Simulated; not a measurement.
**Ionising vanadium step by step, V⁸⁺ to V¹⁶⁺**

Wanted: the ionisation ladder of vanadium and its errors against NIST. Each value is a difference of total energies (Δ-SCF).

The numbers are computed with a radial shooting solver on a logarithmic mesh, Libxc functionals (non-relativistic Kohn-Sham, SCAN, spin-unpolarised, spherical densities, point nucleus), except any that are marked as measured or tabulated.

## (1) The system

* element: vanadium (Z = 23)
* charges: 8 to 16
* first configuration: [Ne] 3s2 3p3
* last configuration: [He] 2s2 2p3

The outer shells:

V⁸⁺
```
[Ne] core
3s [↑↓]
3p [↑ ][↑ ][↑ ]
```

V¹⁶⁺
```
[He] core
2s [↑↓]
2p [↑ ][↑ ][↑ ]
```

## (2) V⁸⁺, [Ne] 3s2 3p3

The run's settings:

```text
Z 23
configuration [Ne] 3s2 3p3 4s0 3d0
relativity non-relativistic
functional scan,scan
spin unpolarised
nucleus point
```

## (3) V⁹⁺, [Ne] 3s2 3p2

The run's settings:

```text
Z 23
configuration [Ne] 3s2 3p2
relativity non-relativistic
functional scan,scan
spin unpolarised
nucleus point
```

## (4) V¹⁰⁺, [Ne] 3s2 3p1

The run's settings:

```text
Z 23
configuration [Ne] 3s2 3p1
relativity non-relativistic
functional scan,scan
spin unpolarised
nucleus point
```

## (5) V¹¹⁺, [Ne] 3s2

The run's settings:

```text
Z 23
configuration [Ne] 3s2
relativity non-relativistic
functional scan,scan
spin unpolarised
nucleus point
```

## (6) V¹²⁺, [Ne] 3s1

The run's settings:

```text
Z 23
configuration [Ne] 3s1 3p0 4s0
relativity non-relativistic
functional scan,scan
spin unpolarised
nucleus point
```

## (7) V¹³⁺, [Ne]

The run's settings:

```text
Z 23
configuration [Ne]
relativity non-relativistic
functional scan,scan
spin unpolarised
nucleus point
```

## (8) V¹⁴⁺, [He] 2s2 2p5

The run's settings:

```text
Z 23
configuration [He] 2s2 2p5
relativity non-relativistic
functional scan,scan
spin unpolarised
nucleus point
```

## (9) V¹⁵⁺, [He] 2s2 2p4

The run's settings:

```text
Z 23
configuration [He] 2s2 2p4 3s0 3p0
relativity non-relativistic
functional scan,scan
spin unpolarised
nucleus point
```

## (10) V¹⁶⁺, [He] 2s2 2p3

The run's settings:

```text
Z 23
configuration [He] 2s2 2p3 3s0 3p0
relativity non-relativistic
functional scan,scan
spin unpolarised
nucleus point
```

Before running it: what results should come out? Wanted: for each run, species; configuration; Δ-SCF; −ε(HOMO); NIST; error.

**Answer**, as computed:

```
species  configuration  Δ-SCF (eV)  −ε(HOMO) (eV)           NIST (eV)  error (%)
    V⁸⁺   [Ne] 3s2 3p3      201.71         189.17   206.0 (semi-emp.)       -2.1
    V⁹⁺   [Ne] 3s2 3p2      227.17         214.34   230.5 (semi-emp.)       -1.4
   V¹⁰⁺   [Ne] 3s2 3p1      253.20         240.12   254.8 (semi-emp.)       -0.6
   V¹¹⁺       [Ne] 3s2      307.64         294.72   308.5 (semi-emp.)       -0.3
   V¹²⁺       [Ne] 3s1      331.41         320.30  336.27 (semi-emp.)       -1.4
   V¹³⁺           [Ne]      902.77         861.84        896.0 (exp.)       +0.8
   V¹⁴⁺   [He] 2s2 2p5      986.21         944.11     977 (semi-emp.)       +0.9
   V¹⁵⁺   [He] 2s2 2p4      1071.9         1028.7    1063 (semi-emp.)       +0.8
```

Reference values: NIST Atomic Spectra Database (exp. measured, semi-emp. semi-empirical, theory a theoretical value adopted there). Per unit of the charge left behind, the cost jumps most at V¹³⁺ ([Ne]): from 331.41 to 902.77 eV. There the highest level belongs to another shell. The Δ-SCF values miss the measured or semi-empirical entries by -0.4 % in the signed mean; the largest miss is -2.1 % (V⁸⁺). Minus the highest eigenvalue gives 94 to 97 % of the Δ-SCF value along the ladder. Spin polarisation and multiplet splitting are left out, so open shells lie too high by an amount that depends on their filling.

**Sources of the measured values.**

NIST Atomic Spectra Database reports: ionisation energy of V¹³⁺ 896 ± 0.4 eV.

Time and hardware: 9 timed runs behind this took 0.04 to 3.2 s of wall time each (median 0.06 s), on one thread (processor not recorded).
